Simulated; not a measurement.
# HfTi3N4: properties of a relaxed candidate

The task, for HfTi3N4: see whether it has a gap, which orbitals make up the states near it and how charge is shared, tighten the relaxation and compute its phonons.

Method: DFT PBE, scalar-relativistic, plane waves, PAW.

2 further runs of the same task are left out: 1 that didn't finish, 1 set aside as unsound or not needed.

### 1 The structure to begin with

Symmetry: P4/mmm, No. 123, tetragonal system. The conventional cell has a = 3.074 Å, b = 3.074 Å, c = 8.676 Å, α = 90.00°, β = 90.00°, γ = 90.00°. Around Hf (site symmetry 4/mmm) lie 6 N at 2.17 to 2.22 Å. Around Ti (site symmetry 4/mmm) lie 6 N at 2.12 to 2.17 Å. Ti (site symmetry 4mm) has 6 N at 2.05 to 2.29 Å as nearest neighbours. N (site symmetry 4mm) is surrounded by 5 Ti at 2.12 to 2.17 Å and 1 Hf at 2.22 Å. N (site symmetry 4/mmm) is surrounded by 4 Hf at 2.17 Å and 2 Ti at 2.29 Å. N (site symmetry 4/mmm) is surrounded by 6 Ti at 2.05 to 2.17 Å.

Structure file:

```cif
data_structure
_symmetry_space_group_name_H-M 'P4/mmm'
_symmetry_Int_Tables_number 123
_cell_length_a 3.0738
_cell_length_b 3.0738
_cell_length_c 8.6757
_cell_angle_alpha 90.000
_cell_angle_beta 90.000
_cell_angle_gamma 90.000
_cell_volume 81.97
loop_
_atom_site_label
_atom_site_type_symbol
_atom_site_symmetry_multiplicity
_atom_site_Wyckoff_symbol
_atom_site_fract_x
_atom_site_fract_y
_atom_site_fract_z
_atom_site_occupancy
Hf1 Hf 1 b 0.00000 0.00000 0.50000 1
Ti1 Ti 1 a 0.00000 0.00000 0.00000 1
Ti2 Ti 2 h 0.50000 0.50000 0.23626 1
N1 N 2 g 0.00000 0.00000 0.24421 1
N2 N 1 d 0.50000 0.50000 0.50000 1
N3 N 1 c 0.50000 0.50000 0.00000 1
```

The cell was relaxed beforehand at this level, from a generated guess; it is a trial structure. At a tolerance of 0.05 Å it has space group P4/mmm (No. 123); it has 10.25 Å³/atom, an uncorrected energy of -1.68 eV/atom over the elements.

### 2 Electronic structure at the relaxed geometry

input.yaml

```yaml
crystal:
  lattice:
    - [3.0737788757, 0.0, 0.0]
    - [0.0, 3.0737788757, 0.0]
    - [0.0, 0.0, 8.6756706381]
  atoms:
    - { symbol: Hf, position: [0.0, 0.0, 0.5] }
    - { symbol: Ti, position: [0.0, 0.0, 0.0] }
    - { symbol: Ti, position: [0.5, 0.5, 0.2362630946] }
    - { symbol: Ti, position: [0.5, 0.5, 0.7637369054] }
    - { symbol: "N", position: [0.0, 0.0, 0.2442068112] }
    - { symbol: "N", position: [0.5, 0.5, 0.5] }
    - { symbol: "N", position: [0.0, 0.0, 0.7557931888] }
    - { symbol: "N", position: [0.5, 0.5, 0.0] }
basis:
  ecutwfc: 420
kpoints:
  mp_grid: { grid: [12, 12, 6] }
  band_path:
    path:
      - [[0.0, 0.0, 0.0], [0.0, 0.5, 0.0], [0.5, 0.5, 0.0], [0.0, 0.0, 0.0], [0.0, 0.0, 0.5], [0.0, 0.5, 0.5], [0.5, 0.5, 0.5], [0.0, 0.0, 0.5]]
      - [[0.0, 0.5, 0.0], [0.0, 0.5, 0.5]]
      - [[0.5, 0.5, 0.0], [0.5, 0.5, 0.5]]
    npoints: 14
hamiltonian:
  xc: pbe
scf:
  occupations: { method: gaussian, width: 0.1 }
  n_extra_bands: 20
output:
  forces: true
  stress: true
  eigenvalues: true
  populations: true
  dos: { projected: true, de: 0.02, nscf_kmesh: { grid: [15, 15, 8] } }
  bader: true
  write_density: true
  write_potential: true
  elf: true
  volumetric_format: npy
```

Started as:

```console
$ dft run input.yaml --threads 1 --pin off --max-ram 2560MiB --backend cpu --events-out ev --progress --plain --runs-dir out
```

The log of the run:

```text
Warning: RAYON_NUM_THREADS=1 ignored (pool sized by the plan → 1); use --threads N
scf.n_extra_bands = 20 over 41 filled bands (N_el = 82.0): the run solves 61 bands
Engine: dft, x86_64-unknown-linux-gnu
Pseudopotentials: kind: paw
Pseudopotential: Hf, paw, valence charge 26, recommended cutoff 420 eV (normal), Hf.paw
Pseudopotential: Ti, paw, valence charge 12, recommended cutoff 420 eV (normal), Ti.paw
Pseudopotential: N, paw, valence charge 5, recommended cutoff 420 eV (normal), N.paw
Functional definition: PBE
  parameter kappa = 0.804
  parameter beta = 0.06672455060314922
  exchange = pbe_x(kappa = kappa, mu = beta*pi^2/3)
  correlation = pbe_c(beta = beta)
Crystal: 8 atoms, lattice volume = 81.969 Å³
Basis set: ecut = 420 eV, 1629 PW (Γ), exchange–correlation on 48×48×120 points (8 copies of the dense FFT grid, shifted against one another)
Bands: 61, of which v1, the nominal top of the filled ones, is band 41 counted from 1 (40 counted from 0)
Symmetry: 16 space group operations
Space group: P4/mmm (ITA 123), of the structure as read, at distance tolerance 4.3e-5 Å
k-points: 112 of 864
Non-local potential: Hf, projectors of the file, l = 0: 3, l = 1: 2, l = 2: 2, l = 3: 3
Non-local potential: Ti, projectors of the file, l = 0: 3, l = 1: 2, l = 2: 3, l = 3: 1
Non-local potential: N, projectors of the file, l = 0: 2, l = 1: 2, l = 2: 1
PAW form: soft (Blöchl's): semilocal exchange-correlation on the pseudo side does not see the compensation charge
PAW one-centre angular grid: Hf, 590 points (default); XC on 64 Gauss nodes
PAW one-centre angular grid: Ti, 590 points (default); XC on 64 Gauss nodes
PAW one-centre angular grid: N, 110 points (default); XC on 64 Gauss nodes
Initial density: superposition of atomic densities (neutral atoms: chi_scale 0, normalization atom), corrected by the library's trained network
Initial wavefunctions: pseudopotential atomic-orbital guess
Functional: x = pbe(κ = 0.804, μ = 0.2195149727645171), c = pbe(β = 0.06672455060314922)
SCF iter   1: F=—  HF=-24769.832041 eV  |F-HF|=—  |Δ(HF+E_count)|=         —  Δρ=3.90e-3  dr2=3.02e-2  ethr=1.77e-3  ⟨swp⟩=5.3  Hψ=21916  notcnv=0  defer=252
preconditioner: auto → Kerker (q_TF=auto, 2.728 Å⁻¹)  [metal: Δε(μ)=0.018 eV  Ē_g=20.019 eV  σ=0.100 eV  W_gap=0.10  n_scr=26 (ndim 8)  ℏωp=35.3 eV  f_vac=0.000  D(μ)=3.18/eV (n_scr^D=26)]
SCF iter   2: F=—  HF=-24769.830678 eV  |F-HF|=—  |Δ(HF+E_count)|=   1.36e-3  Δρ=2.23e-3  dr2=1.23e-2  ethr=3.69e-5  ⟨swp⟩=1.1  Hψ=7962  notcnv=0  defer=284
SCF iter   3: F=—  HF=-24769.829817 eV  |F-HF|=—  |Δ(HF+E_count)|=   8.61e-4  Δρ=3.13e-4  dr2=4.25e-4  ethr=1.50e-5  ⟨swp⟩=1.6  Hψ=5771  notcnv=0  defer=284
SCF iter   4: F=—  HF=-24769.829783 eV  |F-HF|=—  |Δ(HF+E_count)|=   3.34e-5  Δρ=1.29e-4  dr2=5.61e-5  ethr=5.18e-7  ⟨swp⟩=2.5  Hψ=7531  notcnv=0  defer=284
SCF iter   5: F=—  HF=-24769.829945 eV  |F-HF|=—  |Δ(HF+E_count)|=   1.62e-4  Δρ=7.59e-5  dr2=1.01e-5  ethr=6.84e-8  ⟨swp⟩=2.0  Hψ=10165  notcnv=0  defer=284
SCF iter   6: F=—  HF=-24769.829939 eV  |F-HF|=—  |Δ(HF+E_count)|=   6.73e-6  Δρ=3.79e-5  dr2=3.68e-6  ethr=1.23e-8  ⟨swp⟩=2.1  Hψ=9958  notcnv=0  defer=284
SCF iter   7: F=—  HF=-24769.829938 eV  |F-HF|=—  |Δ(HF+E_count)|=   5.02e-7  Δρ=1.14e-5  dr2=2.39e-7  ethr=4.49e-9  ⟨swp⟩=2.0  Hψ=6698  notcnv=0  defer=284
SCF iter   8: F=-24769.829938 eV  HF=-24769.829938 eV  |F-HF|=5.71e-9  |Δ(HF+E_count)|=   3.29e-8  Δρ=2.82e-6  dr2=1.06e-8  ethr=1.22e-10  ⟨swp⟩=11.7  Hψ=38405  notcnv=0
SCF 1 converged in 8 iterations: F = -24769.829938 eV  dr2 = 1.06e-8
NSCF: frozen V_eff on 129 k-points
NSCF: frozen V_eff on 180 k-points
SCF converged after 8 iterations
Free energy (F): -24769.829938 eV
Harris-Foulkes:  -24769.829938 eV  (|F-HF|=5.71e-9)
Internal energy: -24769.814099 eV  (E = F + TS)
E sigma→0 (E₀):  -24769.822019 eV
Entropy (-TS):   -0.015839 eV (-1.980 meV/atom)
Fermi energy:    18.596643 eV
--- Per-component energies (eV) ---
  E_band       = -172.271541
  E_kinetic    = 1774.022513
  E_local      = -8516.439893  (includes V_loc(G=0)·N_el)
  E_nonlocal   = -1042.536141
  E_hartree    = 3862.695160
  E_xc         = -840.508840
  E_vxc        = -948.345559  (∫ρ·V_xc dr)
  E_paw        = -10578.111495  (= ΣΔE_a)
  E_vpaw       = 835.634913  (= ΣTr[D̂ρ^β])
  E_aug_tail   = 0.000695  (compensation charges beyond the density's cutoff)
  E_ewald      = -9428.936099
  E_smearing   = -0.015839  (= −TS)
  E_closure    = -0.000000  (closes the sum)
  Σ components = -24769.829938   (vs F -24769.829938, Δ=0.00e0)
--- Forces (eV/Å), atoms counted from 1 ---
  atom   1  Hf     0.00000000     0.00000000     0.00000000
  atom   2  Ti     0.00000000     0.00000000     0.00000000
  atom   3  Ti    -0.00000000     0.00000000     0.00833556
  atom   4  Ti     0.00000000     0.00000000    -0.00833556
  atom   5  N     -0.00000000     0.00000000    -0.00891114
  atom   6  N      0.00000000    -0.00000000     0.00000000
  atom   7  N      0.00000000     0.00000000     0.00891114
  atom   8  N      0.00000000    -0.00000000    -0.00000000
  max |Σ_I F_I| component: 3.47e-18 eV/Å
--- Stress (GPa, compression-positive) ---
        0.001051       0.000000       0.000000
        0.000000       0.001051       0.000000
        0.000000       0.000000       0.012733
  P = ⅓ Tr σ = 0.0049 GPa (0.049 kbar)
--- Band table (eV; the first three rows and the last of 112) ---
  k-point 0: bands = ["-43.7596", "-39.2649", "-39.2416", "-39.1476", "-15.6928", "-15.5758", "-15.4799", "-15.4799", "-15.4167", "-15.4167", "-15.3197", "-15.3129", "-15.3129", "-12.6704", "-12.3117", "-12.3117", "1.4791", "2.3466", "2.8598", "2.9146", "6.3305", "6.3305", "6.3528", "6.3649", "6.4064", "6.4135", "6.4135", "12.3231", "12.5761", "13.0150", "15.1392", "15.1392", "15.2547", "15.2547", "15.4275", "15.4275", "15.4532", "16.3129", "16.3421", "16.3421", "16.4815", "16.7149", "18.0405", "18.0405", "18.1131", "19.1037", "19.2700", "19.5550", "19.9939", "20.2757", "20.2757", "20.8033", "20.8033", "21.6314", "22.0557", "22.3581", "22.5557", "22.5557", "22.6813", "23.7472", "26.5588"]
  k-point 1: bands = ["-43.7596", "-39.2650", "-39.2415", "-39.1476", "-15.6918", "-15.5776", "-15.4797", "-15.4797", "-15.4171", "-15.4171", "-15.3187", "-15.3128", "-15.3128", "-12.6706", "-12.3117", "-12.3117", "1.5169", "2.2873", "2.8044", "2.9854", "6.3305", "6.3305", "6.3527", "6.3649", "6.4064", "6.4135", "6.4135", "12.2436", "12.8395", "12.9722", "15.1296", "15.1296", "15.2885", "15.2885", "15.4427", "15.4427", "15.4862", "15.9521", "16.2385", "16.2385", "16.2662", "16.9506", "18.0571", "18.1844", "18.1844", "19.1084", "19.5392", "19.5425", "20.0025", "20.1261", "20.1261", "20.8485", "20.8485", "21.5390", "22.1297", "22.3572", "22.5795", "22.5795", "22.7995", "23.8174", "26.1305"]
  k-point 2: bands = ["-43.7596", "-39.2650", "-39.2414", "-39.1476", "-15.6899", "-15.5813", "-15.4793", "-15.4793", "-15.4177", "-15.4177", "-15.3166", "-15.3125", "-15.3125", "-12.6709", "-12.3117", "-12.3117", "1.6143", "2.1458", "2.7726", "3.0487", "6.3305", "6.3305", "6.3524", "6.3649", "6.4064", "6.4135", "6.4135", "12.2814", "12.7115", "13.4767", "15.1229", "15.1229", "15.1892", "15.3200", "15.3200", "15.5292", "15.5292", "15.5806", "16.0072", "16.0183", "16.0183", "17.2625", "17.9045", "18.4998", "18.4998", "19.1184", "19.5179", "19.8146", "19.8146", "20.0035", "20.0187", "20.9060", "20.9060", "21.3636", "22.2447", "22.3556", "22.6243", "22.6243", "23.0864", "24.0494", "25.3418"]
  k-point 111: bands = ["-43.6910", "-39.1947", "-39.1945", "-39.1236", "-15.7333", "-15.7333", "-15.6304", "-15.6304", "-15.5196", "-15.5083", "-15.4787", "-15.4787", "-15.3972", "-12.8830", "-12.8830", "-12.5415", "2.5033", "3.1620", "3.2306", "3.3205", "6.3485", "6.3485", "6.3505", "6.4099", "6.4099", "6.4175", "6.4184", "12.7272", "12.7272", "13.1650", "13.1650", "13.6262", "13.6262", "13.9950", "14.0296", "14.0920", "14.3359", "14.4417", "14.4417", "17.1330", "17.1330", "17.8662", "17.8662", "20.6435", "20.7248", "20.7269", "20.7526", "20.7878", "20.7878", "20.8204", "21.2438", "21.4108", "21.4108", "21.5917", "21.9289", "22.1832", "25.2376", "25.4279", "25.7194", "28.3571", "28.7928"]
--- Löwdin populations: 8 sites ---
  site symbol       q [e]
     0     Hf     25.2752
     1     Ti     11.1566
     2     Ti     11.1331
     3     Ti     11.1331
     4      N      5.7861
     5      N      5.7144
     6      N      5.7861
     7      N      5.7667
  spilling = 0.003034 (of n_electrons = 82.000000)
--- Bader charges: 8 sites ---
  site symbol  charge [e]  shift [e]
     0     Hf      2.0815     0.0041
     1     Ti      1.7120     0.0002
     2     Ti      1.7094     0.0001
     3     Ti      1.7094     0.0001
     4      N     -1.7950     0.0003
     5      N     -1.8577     0.0029
     6      N     -1.7950     0.0003
     7      N     -1.7647     0.0004
  estimated error of the sums over rays = 4.5e-4 e
```

It took 5.8 min on 1 thread of Intel Xeon at 2.50GHz (Skylake/Cascade Lake), shared host; peak memory 0.86 GiB.

Per atom:

| atom | Löwdin electrons | Bader charge (e) | Bader volume (Å³) |
| --- | --- | --- | --- |
| Hf1 | 25.28 | +2.08 | 10.5 |
| Ti2 | 11.16 | +1.71 | 8.3 |
| Ti3 | 11.13 | +1.71 | 8.4 |
| Ti4 | 11.13 | +1.71 | 8.4 |
| N5 | 5.79 | -1.79 | 11.8 |
| N6 | 5.71 | -1.86 | 11.4 |
| N7 | 5.79 | -1.79 | 11.8 |
| N8 | 5.77 | -1.76 | 11.4 |

The Löwdin counts miss 0.25 of the 82 electrons, which the atomic orbitals do not span, so they are no charges.

bands.tsv at the labelled points (eV, zero at the Fermi level; the bands nearest the Fermi level):

```
point  band 38  band 39  band 40  band 41  band 42  band 43  band 44  band 45
    Γ    -2.28    -2.25    -2.25    -2.12    -1.88    -0.56    -0.56    -0.48
    X    -4.99    -4.70     0.75     1.19     1.37     1.41     1.50     1.53
    M    -3.21    -3.06    -3.05    -3.05     0.83     0.83     1.37     1.37
    Γ    -2.28    -2.25    -2.25    -2.12    -1.88    -0.56    -0.56    -0.48
    Z    -2.92    -2.75    -2.74    -2.74    -1.14    -0.83     0.11     0.11
    R    -5.15    -4.94     1.02     1.05     1.23     1.25     1.27     1.28
    A    -4.16    -4.16    -1.46    -1.46    -0.73    -0.73     2.05     2.13
    Z    -2.92    -2.75    -2.74    -2.74    -1.14    -0.83     0.11     0.11
    X    -4.99    -4.70     0.75     1.19     1.37     1.41     1.50     1.53
    R    -5.15    -4.94     1.02     1.05     1.23     1.25     1.27     1.28
    M    -3.21    -3.06    -3.05    -3.05     0.83     0.83     1.37     1.37
    A    -4.16    -4.16    -1.46    -1.46    -0.73    -0.73     2.05     2.13
```

States per cell in windows of 1 eV, from dos.tsv and pdos.tsv (zero at the Fermi level):

```csv
from,to,total,Hf 5d,Ti 3d,N 2p
-8,-7,1.85,0.25,0.28,1.02
-7,-6,4.27,0.35,0.64,2.68
-6,-5,8.29,0.71,1.73,5.46
-5,-4,6.86,0.39,1.71,4.54
-4,-3,2.47,0.13,0.45,1.81
-3,-2,0.48,0.05,0.20,0.23
-2,-1,1.22,0.14,0.80,0.25
-1,0,2.49,0.26,1.79,0.37
0,1,4.78,0.35,3.74,0.56
1,2,9.06,0.37,7.62,0.85
2,3,5.98,0.63,4.29,0.75
3,4,7.27,1.93,3.38,1.23
4,5,4.60,0.97,2.04,1.15
```

The solved bands begin to run out at 6.0 eV, so nothing above is shown.

A further 54 or so states lie below the table's range.

Density in a lattice plane of the grid's cell (edges 3.07 and 8.68 Å, at 0.000 of the third edge), which holds Hf and Ti and N.

Values in e/Å³, 12 rows by 6 columns:
```
 1.99  0.75  0.18  0.13  0.18  0.75
 1.38  0.73  0.24  0.14  0.24  0.73
 3.53  2.15  0.40  0.18  0.40  2.15
 1.01  0.57  0.21  0.13  0.21  0.57
 4.35  1.58  0.23  0.15  0.23  1.58
35.47 11.95  0.70  0.22  0.70 11.95
 4.35  1.58  0.23  0.15  0.23  1.58
 1.01  0.57  0.21  0.13  0.21  0.57
 3.53  2.15  0.40  0.18  0.40  2.15
 1.38  0.73  0.24  0.14  0.24  0.73
 1.99  0.75  0.18  0.13  0.18  0.75
10.14  5.13  0.34  0.17  0.34  5.13
```
Columns run along the first of these edges and rows up along the second, over one cell in 6 and 12 even steps from the bottom left corner. Atoms in the plane (fractional): Hf at (0.00, 0.50), Ti at (0.00, 0.00), N at (0.00, 0.24), N at (0.00, 0.76).

ELF in the same plane.

Ten even steps from '0' (0.00) to '9' (0.84):
```
57311137
22111112
77521257
69841489
07941497
89831389
55421245
43111113
99512159
89712179
99512159
43111113
55421245
89831389
07941497
69841489
77521257
22111112
57311137
05501055
```
Columns run along the first of these edges and rows up along the second, over one cell in 8 and 20 even steps from the bottom left corner. Atoms in the plane (fractional): Hf at (0.00, 0.50), Ti at (0.00, 0.00), N at (0.00, 0.24), N at (0.00, 0.76).

Both are smooth fields of the valence electrons: close to the nuclei they are not physical.

The highest ELF values outside the cores: 0.82 in the shell around N, 0.7 Å from N.

(Part 1 of 3 ends here.)
